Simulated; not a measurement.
# The first electron to leave Al

Al stands in [Ne] 3s2 3p(1/2: 1, 3/2: 0). From which sub-shell is an electron easiest to take? Each removal is a run of its own. The parent's configuration is the lowest that an earlier search found at this level.

Program: a radial shooting solver on a logarithmic mesh, Libxc functionals. Level of theory: Dirac Kohn-Sham, relativistic LDA (MacDonald-Vosko exchange, VWN5 correlation), spin-unpolarised, spherical densities, finite nucleus. These are calculated values, not measurements, unless marked.

1 further run of the same task is left out (set aside as unsound or not needed).

**1. Starting point**

```
element            : aluminium (Z = 13)
charge             : 0
electrons          : 13
configuration      : [Ne] 3s2 3p(1/2: 1, 3/2: 0)
nuclear rms radius : 3.061 fm
```

A shell typed twice in an input gives the lower j, then the higher j.

**2. The parent, Al**

Settings of this run:

```text
Z 13
configuration [Ne] 3s2 3p1 3p0
relativity Dirac
functional lda_x_rel,vwn5
spin unpolarised
j_filling energy
nucleus finite rms 3.061 fm
c 137.035999084
```

**3. Remove 3p1/2: [Ne] 3s2**

Changes since step 2:

```diff
@@ -1,3 +1,3 @@
 Z 13
-configuration [Ne] 3s2 3p1 3p0
+configuration [Ne] 3s2
 relativity Dirac
```

**4. Remove 3s1/2: [Ne] 3s1 3p(1/2: 1, 3/2: 0)**

Changes since step 3:

```diff
@@ -1,3 +1,3 @@
 Z 13
-configuration [Ne] 3s2
+configuration [Ne] 3s1 3p1 3p0
 relativity Dirac
```

**5. Remove 2p3/2: [He] 2s2 2p(1/2: 2, 3/2: 3) 3s2 3p(1/2: 1, 3/2: 0)**

Changes since step 4:

```diff
@@ -1,3 +1,3 @@
 Z 13
-configuration [Ne] 3s1 3p1 3p0
+configuration [He] 2s2 2p2 2p3 3s2 3p1 3p0
 relativity Dirac
```

**6. Remove 2p1/2: [He] 2s2 2p(1/2: 1, 3/2: 4) 3s2 3p(1/2: 1, 3/2: 0)**

Changes since step 5:

```diff
@@ -1,3 +1,3 @@
 Z 13
-configuration [He] 2s2 2p2 2p3 3s2 3p1 3p0
+configuration [He] 2s2 2p1 2p4 3s2 3p1 3p0
 relativity Dirac
```

**Question.** What will these runs give? Wanted: for each run, case; final configuration; Δ-SCF; −ε of the level emptied.

**Answer**, as computed:

```tsv
case	final configuration	Δ-SCF (eV)	−ε of the level emptied (eV)
remove 3p1/2	[Ne] 3s2	5.853	2.790
remove 3s1/2	[Ne] 3s1 3p(1/2: 1, 3/2: 0)	11.648	7.819
remove 2p3/2	[He] 2s2 2p(1/2: 2, 3/2: 3) 3s2 3p(1/2: 1, 3/2: 0)	82.707	69.550
remove 2p1/2	[He] 2s2 2p(1/2: 1, 3/2: 4) 3s2 3p(1/2: 1, 3/2: 0)	83.188	69.990
```

The 3p1/2 electron leaves first, at 5.853 eV; the next cheapest, 3s1/2, costs 11.648 eV. 3p1/2 is also the highest occupied level of the parent. NIST lists 5.986 eV (measured), between the same two configurations. Spin polarisation and multiplet splitting are left out, so open shells lie too high by an amount that depends on their filling.

**Sources of the measured values.**

NIST reports: ionisation energy of Al 5.98577 eV.

Cost: 5 timed runs behind this took 0.07 to 7.5 s of wall time each (median 0.1 s), on one thread (processor not recorded).
